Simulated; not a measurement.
**An interface of Rh on Re**

This session takes Re and sets out to strain Rh to the base's plane, then build the interface, and read its line-up and energy.

Method: DFT PBEsol, scalar-relativistic, plane waves, PAW.

1 further run of the same task is left out (set aside as unsound or not needed).

**1. The starting structure**

The structure is cubic, space group Fm-3m (No. 225). The conventional cell has a = 3.881 Å, b = 3.881 Å, c = 3.881 Å, α = 90.00°, β = 90.00°, γ = 90.00°. Re (site symmetry m-3m) is surrounded by 12 Re at 2.74 Å.

Structure file:

```cif
data_structure
_symmetry_space_group_name_H-M 'P 1'
_symmetry_Int_Tables_number 1
_cell_length_a 2.7440
_cell_length_b 2.7440
_cell_length_c 2.7440
_cell_angle_alpha 60.000
_cell_angle_beta 60.000
_cell_angle_gamma 60.000
_cell_volume 14.61
loop_
_atom_site_label
_atom_site_type_symbol
_atom_site_fract_x
_atom_site_fract_y
_atom_site_fract_z
_atom_site_occupancy
Re1 Re 0.00000 0.00000 0.00000 1
```

This cell was relaxed beforehand with the same method: volume 14.61 Å³/atom, gap on the mesh none (metal).

**2. The film's bulk: Rh**

Relaxed beforehand at this level: -6338.7459 eV/atom, gap on the mesh none (metal).

```cif
data_structure
_symmetry_space_group_name_H-M 'P 1'
_symmetry_Int_Tables_number 1
_cell_length_a 2.6729
_cell_length_b 2.6729
_cell_length_c 2.6729
_cell_angle_alpha 60.000
_cell_angle_beta 60.000
_cell_angle_gamma 60.000
_cell_volume 13.50
loop_
_atom_site_label
_atom_site_type_symbol
_atom_site_fract_x
_atom_site_fract_y
_atom_site_fract_z
_atom_site_occupancy
Rh1 Rh 0.00000 0.00000 0.00000 1
```


**3. The film's bulk on the base's lattice**

The (111) plane of Rh is fitted to the (111) plane of Re, a strain of +2.7 % along x and +2.7 % along y; the third vector and the atoms relax.

input.yaml reads:

```yaml
crystal:
  lattice:
    - [2.7439667421, 0.0, 0.0]
    - [-1.371983371, 2.3763449058, 0.0]
    - [1.371983371, 0.7921149686, 2.1146913699]
  atoms:
    - { symbol: Rh, position: [0.0, 0.0, 0.0] }
basis:
  ecutwfc: 420
kpoints:
  mp_grid: { grid: [15, 15, 16] }
hamiltonian:
  xc: pbesol
scf:
  occupations: { method: gaussian, width: 0.1 }
output:
  forces: true
  stress: true
  eigenvalues: true
relax:
  adjacent_minimum: "off"
  f_tol: 0.01
  max_steps: 50
  cell: { fix: [a, b, gamma], stress_tol: 0.1 }
```

Output:

```text
Warning: crystal.symmetry: narrowed to the stabiliser of the k-point mesh — unitary ops 12 → 4; excluded 8 operations that carry a point of the 15×15×16 mesh (shift [0, 0, 0]) off the mesh (the run samples exactly the mesh kpoints.mp_grid names, as under crystal.symmetry.detect: false, and its converged state has the mesh's symmetry, not the crystal's; ε∞, the Born charges and the force constants of a linear response (`dielectric:` by the response, `phonons.method: dfpt`) are averaged over those of the crystal's operations that the state keeps within a tolerance, where `mesh_tensors`, `unaveraged_element` or `gamma_mean_max_change_ev_ang2` stands beside them; a row that `dielectric.field_direction` solves alone is averaged likewise, with nothing beside; a Γ-centred mesh of equal divisions is mapped onto itself by every operation and keeps the whole group, as does a half-shifted one under kpoints.further_shifts: images)
Warning: RAYON_NUM_THREADS=1 ignored (pool sized by the plan → 1); use --threads N
Engine: dft, aarch64-unknown-linux-gnu
Pseudopotentials: kind: paw
Pseudopotential: Rh, paw, valence charge 17, recommended cutoff 420 eV (normal), Rh.paw
Functional definition: PBEsol
  exchange = pbesol_x
  correlation = pbesol_c
Crystal: 1 atoms, lattice volume = 13.789 Å³
Basis set: ecut = 420 eV, 271 PW (Γ), exchange–correlation on 40×40×36 points (8 copies of the dense FFT grid, shifted against one another)
Bands: 13, of which v1, the nominal top of the filled ones, is band 9 counted from 1 (8 counted from 0)
Symmetry: 4 space group operations
k-points: 968 of 3600
Non-local potential: Rh, projectors of the file, l = 0: 3, l = 1: 2, l = 2: 2, l = 3: 1
PAW form: soft (Blöchl's): semilocal exchange-correlation on the pseudo side does not see the compensation charge
PAW frozen core: Rh, regenerated for the run's functional, and the local potential with it (the file was generated under x = pbe(κ = 0.804, μ = 0.2195149727645171), c = pbe(β = 0.06672455060314922))
PAW one-centre angular grid: Rh, 590 points (default); XC on 64 Gauss nodes
Initial density: superposition of atomic densities (neutral atoms: chi_scale 0, normalization atom), corrected by the library's trained network
Initial wavefunctions: pseudopotential atomic-orbital guess
Functional: x = pbesol(κ = 0.804, μ = 0.12345679012345678), c = pbesol(β = 0.046)
SCF iter   1: F=—  HF=-6338.709689 eV  |F-HF|=—  |Δ(HF+E_count)|=         —  Δρ=1.10e-2  dr2=1.18e-2  ethr=1.77e-3  ⟨swp⟩=4.8  Hψ=69553  notcnv=0
preconditioner: auto → none  [metal: Δε(μ)=0.003 eV  Ē_g=13.923 eV  σ=0.100 eV  W_gap=0.02  n_scr=6 (ndim 8)  ℏωp=30.0 eV  f_vac=0.000  D(μ)=1.40/eV (n_scr^D=14)  sad-step TF]
SCF iter   2: F=—  HF=-6338.706675 eV  |F-HF|=—  |Δ(HF+E_count)|=   3.01e-3  Δρ=4.18e-3  dr2=1.39e-3  ethr=6.93e-5  ⟨swp⟩=1.0  Hψ=20420  notcnv=0
SCF iter   3: F=—  HF=-6338.706047 eV  |F-HF|=—  |Δ(HF+E_count)|=   6.28e-4  Δρ=9.18e-4  dr2=3.24e-5  ethr=8.20e-6  ⟨swp⟩=2.2  Hψ=16583  notcnv=0
SCF iter   4: F=—  HF=-6338.706034 eV  |F-HF|=—  |Δ(HF+E_count)|=   1.30e-5  Δρ=2.00e-4  dr2=1.82e-6  ethr=1.91e-7  ⟨swp⟩=2.1  Hψ=17132  notcnv=0
iter 5 did not close the SCF: its close was put off for the readings that it lacked (scf_convergence_deferred on its scf_iter line)
SCF iter   5: F=-6338.706034 eV  HF=-6338.706034 eV  |F-HF|=2.79e-8  |Δ(HF+E_count)|=   7.03e-7  Δρ=3.56e-5  dr2=6.48e-8  ethr=1.07e-8  ⟨swp⟩=2.3  Hψ=19517  notcnv=0
SCF iter   6: F=-6338.706034 eV  HF=-6338.706034 eV  |F-HF|=2.26e-10  |Δ(HF+E_count)|=   2.59e-9  Δρ=5.43e-6  dr2=2.07e-9  ethr=3.81e-10  ⟨swp⟩=2.9  Hψ=48732  notcnv=0
SCF 1 converged in 6 iterations: F = -6338.706034 eV  dr2 = 2.07e-9
relax step   1: F+E_penalty+E_count = -6338.70603370 eV  Δ(F+E_penalty+E_count) = +0.000e0 eV  max|allowed force component| = 0.000e0 eV/Å  Δτ_max = 0.0000 Å  P = -4.650 GPa  Ω = 13.789 Å³  fix = [a, b, gamma]  reactions: a -14.620, b -9.658 GPa; gamma +2.865 GPa/rad  (6 SCF iters, dr2 threshold 1.00e-7 eV, accepted)
Crystal: 1 atoms, lattice volume = 14.166 Å³
Basis set: ecut = 420 eV, 283 PW (Γ), exchange–correlation on 40×40×36 points (8 copies of the dense FFT grid, shifted against one another)
Initial density: handed on by an earlier stage of this run
Initial wavefunctions: those handed on with the density
iter 1 solved again at ethr=5.91e-6 eV; its pass at ethr=3.10e-3 eV (dr2=1.00e-3 eV) is discarded
SCF iter   1: F=—  HF=-6338.711817 eV  |F-HF|=—  |Δ(HF+E_count)|=         —  Δρ=4.97e-3  dr2=1.17e-3  ethr=5.91e-6  ⟨swp⟩=1.6  Hψ=93605  notcnv=0
preconditioner: auto → none  [metal: Δε(μ)=0.001 eV  Ē_g=13.660 eV  σ=0.100 eV  W_gap=0.00  n_scr=0 (ndim 8)  ℏωp=29.6 eV  f_vac=0.000  D(μ)=1.51/eV (n_scr^D=14)]
SCF iter   2: F=—  HF=-6338.711584 eV  |F-HF|=—  |Δ(HF+E_count)|=   2.32e-4  Δρ=1.76e-3  dr2=1.20e-4  ethr=5.91e-6  ⟨swp⟩=2.4  Hψ=18469  notcnv=0
SCF iter   3: F=—  HF=-6338.711573 eV  |F-HF|=—  |Δ(HF+E_count)|=   1.16e-5  Δρ=7.34e-4  dr2=2.09e-5  ethr=7.06e-7  ⟨swp⟩=2.7  Hψ=19991  notcnv=0
SCF iter   4: F=—  HF=-6338.711575 eV  |F-HF|=—  |Δ(HF+E_count)|=   2.40e-6  Δρ=1.74e-4  dr2=9.73e-7  ethr=1.23e-7  ⟨swp⟩=1.9  Hψ=16085  notcnv=0
SCF iter   5: F=-6338.711576 eV  HF=-6338.711576 eV  |F-HF|=3.86e-9  |Δ(HF+E_count)|=   2.81e-7  Δρ=2.10e-5  dr2=1.19e-8  ethr=5.88e-10  ⟨swp⟩=5.0  Hψ=59170  notcnv=0
SCF 2 converged in 5 iterations: F = -6338.711576 eV  dr2 = 1.19e-8
relax step   2: F+E_penalty+E_count = -6338.71157554 eV  Δ(F+E_penalty+E_count) = -5.542e-3 eV  max|allowed force component| = 0.000e0 eV/Å  Δτ_max = 0.0000 Å  P = -12.201 GPa  Ω = 14.166 Å³  energy of the carried Pulay correction = -2.139e-4 eV  fix = [a, b, gamma]  reactions: a -19.016, b -12.706 GPa; gamma +3.643 GPa/rad  (5 SCF iters, dr2 threshold 1.00e-7 eV, accepted)
Crystal: 1 atoms, lattice volume = 14.045 Å³
iter 1 solved again at ethr=9.40e-7 eV; its pass at ethr=3.10e-3 eV (dr2=1.60e-4 eV) is discarded
SCF iter   1: F=—  HF=-6338.713665 eV  |F-HF|=—  |Δ(HF+E_count)|=         —  Δρ=1.60e-3  dr2=1.28e-4  ethr=9.40e-7  ⟨swp⟩=2.0  Hψ=89813  notcnv=0
preconditioner: auto → none  [metal: Δε(μ)=0.001 eV  Ē_g=13.745 eV  σ=0.100 eV  W_gap=0.01  n_scr=0 (ndim 8)  ℏωp=29.7 eV  f_vac=0.000  D(μ)=1.49/eV (n_scr^D=14)]
SCF iter   2: F=—  HF=-6338.713639 eV  |F-HF|=—  |Δ(HF+E_count)|=   2.62e-5  Δρ=5.80e-4  dr2=1.33e-5  ethr=7.55e-7  ⟨swp⟩=2.5  Hψ=18555  notcnv=0
SCF iter   3: F=—  HF=-6338.713637 eV  |F-HF|=—  |Δ(HF+E_count)|=   2.01e-6  Δρ=2.46e-4  dr2=2.19e-6  ethr=7.85e-8  ⟨swp⟩=2.7  Hψ=19797  notcnv=0
SCF iter   4: F=—  HF=-6338.713637 eV  |F-HF|=—  |Δ(HF+E_count)|=   1.06e-7  Δρ=1.18e-4  dr2=3.89e-7  ethr=1.29e-8  ⟨swp⟩=1.0  Hψ=12584  notcnv=0
SCF iter   5: F=-6338.713637 eV  HF=-6338.713637 eV  |F-HF|=2.22e-9  |Δ(HF+E_count)|=   2.16e-8  Δρ=2.35e-5  dr2=1.52e-8  ethr=5.88e-10  ⟨swp⟩=4.0  Hψ=40451  notcnv=0
SCF 3 converged in 5 iterations: F = -6338.713637 eV  dr2 = 1.52e-8
relax step   3: F+E_penalty+E_count = -6338.71363695 eV  Δ(F+E_penalty+E_count) = -2.061e-3 eV  max|allowed force component| = 0.000e0 eV/Å  Δτ_max = 0.0000 Å  P = -9.967 GPa  Ω = 14.045 Å³  energy of the carried Pulay correction = -1.459e-4 eV  fix = [a, b, gamma]  reactions: a -17.733, b -11.816 GPa; gamma +3.416 GPa/rad  (5 SCF iters, dr2 threshold 1.00e-7 eV, accepted)
Crystal: 1 atoms, lattice volume = 14.036 Å³
iter 1 solved again at ethr=9.46e-9 eV; its pass at ethr=3.10e-3 eV (dr2=1.61e-6 eV) is discarded
SCF iter   1: F=—  HF=-6338.713652 eV  |F-HF|=—  |Δ(HF+E_count)|=         —  Δρ=1.40e-4  dr2=8.46e-7  ethr=9.46e-9  ⟨swp⟩=2.2  Hψ=81726  notcnv=0
preconditioner: auto → none  [metal: Δε(μ)=0.002 eV  Ē_g=13.754 eV  σ=0.100 eV  W_gap=0.01  n_scr=0 (ndim 8)  ℏωp=29.7 eV  f_vac=0.000  D(μ)=1.49/eV (n_scr^D=14)]
SCF iter   2: F=-6338.713652 eV  HF=-6338.713652 eV  |F-HF|=1.78e-8  |Δ(HF+E_count)|=   2.74e-7  Δρ=5.23e-5  dr2=9.40e-8  ethr=5.88e-10  ⟨swp⟩=2.8  Hψ=47936  notcnv=0
SCF 4 converged in 2 iterations: F = -6338.713652 eV  dr2 = 9.40e-8
relax step   4: F+E_penalty+E_count = -6338.71365206 eV  Δ(F+E_penalty+E_count) = -1.511e-5 eV  max|allowed force component| = 0.000e0 eV/Å  Δτ_max = 0.0000 Å  P = -9.792 GPa  Ω = 14.036 Å³  energy of the carried Pulay correction = -1.407e-4 eV  fix = [a, b, gamma]  reactions: a -17.632, b -11.746 GPa; gamma +3.399 GPa/rad  (2 SCF iters, dr2 threshold 1.00e-7 eV, accepted)
Initial wavefunctions: pseudopotential atomic-orbital guess (no wavefunctions were taken with the density)
iter 1 solved again at ethr=1.46e-8 eV; its pass at ethr=3.10e-3 eV (dr2=2.47e-6 eV) is discarded
SCF iter   1: F=—  HF=-6338.713782 eV  |F-HF|=—  |Δ(HF+E_count)|=         —  Δρ=4.49e-4  dr2=6.63e-7  ethr=1.46e-8  ⟨swp⟩=3.2  Hψ=105296  notcnv=0
SCF iter   2: F=—  HF=-6338.713790 eV  |F-HF|=—  |Δ(HF+E_count)|=   8.37e-6  Δρ=2.24e-4  dr2=1.64e-7  ethr=3.90e-9  ⟨swp⟩=1.0  Hψ=12584  notcnv=0
SCF iter   3: F=—  HF=-6338.713793 eV  |F-HF|=—  |Δ(HF+E_count)|=   2.64e-6  Δρ=2.10e-5  dr2=3.97e-8  ethr=9.66e-10  ⟨swp⟩=2.2  Hψ=17029  notcnv=0
SCF iter   4: F=-6338.713793 eV  HF=-6338.713793 eV  |F-HF|=1.55e-11  |Δ(HF+E_count)|=   6.07e-9  Δρ=7.44e-7  dr2=3.02e-11  ethr=1.00e-12  ⟨swp⟩=3.9  Hψ=55128  notcnv=0
SCF 5 converged in 4 iterations: F = -6338.713793 eV  dr2 = 3.02e-11
relax step   5: F+E_penalty+E_count = -6338.71379277 eV  Δ(F+E_penalty+E_count) = -1.407e-4 eV  max|allowed force component| = 0.000e0 eV/Å  Δτ_max = 0.0000 Å  P = -9.791 GPa  Ω = 14.036 Å³  fix = [a, b, gamma]  reactions: a -17.634, b -11.747 GPa; gamma +3.399 GPa/rad  stress off target by 7.55e-3 GPa on what of the cell is left free  SCF on the basis re-selected at this cell (its energy is not comparable with the rows above)  (4 SCF iters)
basis re-selected at this cell: Δ(F+E_penalty+E_count) = -1.407e-4 eV, ΔP = +0.001 GPa vs the last step (what re-selecting the basis moved, of the pressure what is left beyond the Pulay correction that the steps carried, after the strain that the cell walked since its last selection, with what the two solves' SCF thresholds leave and, on support functions, any second-order correction that the steps lacked; it is no measure of the basis error at this ecutwfc). This SCF's stress stands 7.55e-3 GPa from its target on what of the cell is left free (relax.cell.stress_tol is 1.00e-1 GPa) and its largest allowed force component is 0.00e0 eV/Å (relax.f_tol is 1.00e-2 eV/Å): within both
SCF converged after 4 iterations
Free energy (F): -6338.713793 eV
Harris-Foulkes:  -6338.713793 eV  (|F-HF|=1.55e-11)
Internal energy: -6338.706347 eV  (E = F + TS)
E sigma→0 (E₀):  -6338.710070 eV
Entropy (-TS):   -0.007446 eV (-7.446 meV/atom)
Fermi energy:    21.654353 eV
--- Per-component energies (eV) ---
  E_band       = -96.321898
  E_kinetic    = 572.367239
  E_local      = -1589.504425  (includes V_loc(G=0)·N_el)
  E_nonlocal   = 356.317226
  E_hartree    = 556.786515
  E_xc         = -220.281154
  E_vxc        = -277.522972  (∫ρ·V_xc dr)
  E_paw        = -3523.762624  (= ΣΔE_a)
  E_vpaw       = -271.552593  (= ΣTr[D̂ρ^β])
  E_aug_tail   = 0.000816  (compensation charges beyond the density's cutoff)
  E_ewald      = -2490.906139
  E_core_change = 0.276200  (= ΣΔE_core)
  E_smearing   = -0.007446  (= −TS)
  E_closure    = -0.000000  (closes the sum)
  Σ components = -6338.713793   (vs F -6338.713793, Δ=0.00e0)
--- Forces (eV/Å), atoms counted from 1 ---
  atom   1  Rh     0.00000000     0.00000000     0.00000000
  max |Σ_I F_I| component: 6.16e-33 eV/Å
--- Stress (GPa, compression-positive) ---
      -14.693762      -0.005845       0.002203
       -0.005845     -14.687012       0.001272
        0.002203       0.001272       0.007548
  P = ⅓ Tr σ = -9.7911 GPa (-97.911 kbar)
--- Band table (eV; the first three rows and the last of 968) ---
  k-point 0: bands = ["-57.1047", "-24.6203", "-24.6182", "-24.6067", "13.7535", "18.4666", "18.4671", "18.9749", "20.7192", "20.7208", "37.3876", "42.2308", "42.2308"]
  k-point 1: bands = ["-57.1001", "-24.6364", "-24.6249", "-24.6228", "13.9181", "18.5466", "18.5471", "18.8880", "20.6657", "20.6670", "37.6372", "42.4598", "42.4600"]
  k-point 2: bands = ["-57.0869", "-24.7207", "-24.6379", "-24.6359", "14.3856", "18.6772", "18.7575", "18.7581", "20.5436", "20.5445", "38.2823", "40.7422", "43.1110"]
  k-point 967: bands = ["-57.0042", "-25.2839", "-24.7115", "-24.7090", "15.7398", "18.2470", "18.9753", "21.0901", "22.2907", "23.2441", "29.8213", "37.1956", "41.7652"]
--- Relaxed structure (4 steps of the walk, 4 accepted, 1 SCFs on fresh bases) ---
  F+E_penalty+E_count = -6338.71379277 eV   max|allowed force component| = 0.000e0 eV/Å   (the final SCF, on the basis selected at the relaxed cell)
  cell:  # Å, volume = 14.0356 Å³
    - [2.7439667138619734, -1.633269617975426e-8, -0.00039366742904271596]
    - [-1.3719833710255134, 2.376344905813545, -2.1626222089997145e-11]
    - [1.371679964700227, 0.7919397968620381, 2.1522408921965424]
  atoms:
    - { symbol: Rh, position: [0.0, 0.0, 0.0] }
```

Wall time 57 s (1 thread of an Arm CPU, shared host); peak memory 0.47 GiB.

Relaxation path:

| step | energy from step 1 (eV/cell) | largest force component (eV/Å) | pressure (GPa) | volume (Å³) |
| --- | --- | --- | --- | --- |
| 1 | 0.0000 | 0.0000 | -4.65 | 13.79 |
| 2 | -0.0055 | 0.0000 | -12.20 | 14.17 |
| 3 | -0.0076 | 0.0000 | -9.97 | 14.04 |
| 4 | -0.0076 | 0.0000 | -9.79 | 14.04 |
| 5 | -0.0078 | 0.0000 | -9.79 | 14.04 |

Step 1 is the start. Step 5 repeats the geometry before it on a plane-wave basis chosen anew for that cell, so its energy need not be comparable with the rows above.

Lengths and angles in the start's conventional setting:

|  | before | after | change |
| --- | --- | --- | --- |
| a (Å) | 2.744 | 2.744 | 0.0 % |
| b (Å) | 2.744 | 2.744 | 0.0 % |
| c (Å) | 6.344 | 6.458 | +1.8 % |
| β (°) | 90.00 | 90.02 | 0.0 % |
| volume (Å³/atom) | 13.79 | 14.04 | +1.8 % |
| shortest distance (Å) | 2.642 | 2.672 | +1.1 % |
| space group (0.01 Å) | R-3m | R-3m | same |

The pressure that remains comes from the held plane.

**4. Single point of the strained film**

input.yaml reads:

```yaml
crystal:
  lattice:
    - [2.7439667139, -1.63e-08, -0.0003936674]
    - [-1.371983371, 2.3763449058, 0.0]
    - [1.3716799647, 0.7919397969, 2.1522408922]
  atoms:
    - { symbol: Rh, position: [0.0, 0.0, 0.0] }
basis:
  ecutwfc: 420
kpoints:
  mp_grid: { grid: [15, 15, 16] }
hamiltonian:
  xc: pbesol
scf:
  occupations: { method: gaussian, width: 0.1 }
output:
  forces: true
  stress: true
  eigenvalues: true
```

Output (excerpt; [...] marks lines left out):

```text
Warning: RAYON_NUM_THREADS=1 ignored (pool sized by the plan → 1); use --threads N
[...]
[... 3 set-up lines as earlier in the session ...]
[...]
Crystal: 1 atoms, lattice volume = 14.036 Å³
Basis set: ecut = 420 eV, 283 PW (Γ), exchange–correlation on 40×40×36 points (8 copies of the dense FFT grid, shifted against one another)
Bands: 13, of which v1, the nominal top of the filled ones, is band 9 counted from 1 (8 counted from 0)
[... 1 set-up line as earlier in the session ...]
Space group: C2/m (ITA 12), of the structure as read, at distance tolerance 2.4e-5 Å
k-points: 968 of 3600
[...]
SCF iter   1: F=—  HF=-6338.717591 eV  |F-HF|=—  |Δ(HF+E_count)|=         —  Δρ=1.07e-2  dr2=1.22e-2  ethr=1.77e-3  ⟨swp⟩=4.9  Hψ=69541  notcnv=0
[...]
SCF iter   6: F=-6338.713793 eV  HF=-6338.713793 eV  |F-HF|=2.23e-9  |Δ(HF+E_count)|=   7.38e-9  Δρ=9.51e-6  dr2=3.74e-9  ethr=3.79e-10  ⟨swp⟩=3.2  Hψ=43910  notcnv=0
[...]
SCF converged after 6 iterations
Free energy (F): -6338.713793 eV
[...]
E sigma→0 (E₀):  -6338.710070 eV
Entropy (-TS):   -0.007446 eV (-7.446 meV/atom)
Fermi energy:    21.654401 eV
[...]
--- Forces (eV/Å), atoms counted from 1 ---
  atom   1  Rh    -0.00000000     0.00000000     0.00000000
[...]
--- Stress (GPa, compression-positive) ---
      -14.693753      -0.005809       0.002236
       -0.005809     -14.687045       0.001291
        0.002235       0.001290       0.007717
  P = ⅓ Tr σ = -9.7910 GPa (-97.910 kbar)
--- Band table (eV; the first three rows and the last of 968) ---
  k-point 0: bands = ["-57.1047", "-24.6203", "-24.6182", "-24.6066", "13.7535", "18.4666", "18.4671", "18.9749", "20.7193", "20.7208", "37.3876", "42.2308", "42.2308"]
[...]
```

It took 11 s on 1 thread of an Arm CPU, shared host; peak memory 0.43 GiB.

**5. Building the stack**

4 atoms of Rh (111) lie on 4 atoms of Re (111), repeated as a superlattice. The planes that meet are Re and Rh at one interface, Re and Rh at the other. The film continues the base's lattice.

The stack as built. Layers, bottom to top:

```tsv
plane	atoms per cell	height over the lowest (Å)
1	Re	0.00
2	Re	2.24
3	Re	4.48
4	Re	6.72
5	Rh	8.92
6	Rh	11.07
7	Rh	13.22
8	Rh	15.38
```

[end of part 1 of 2]
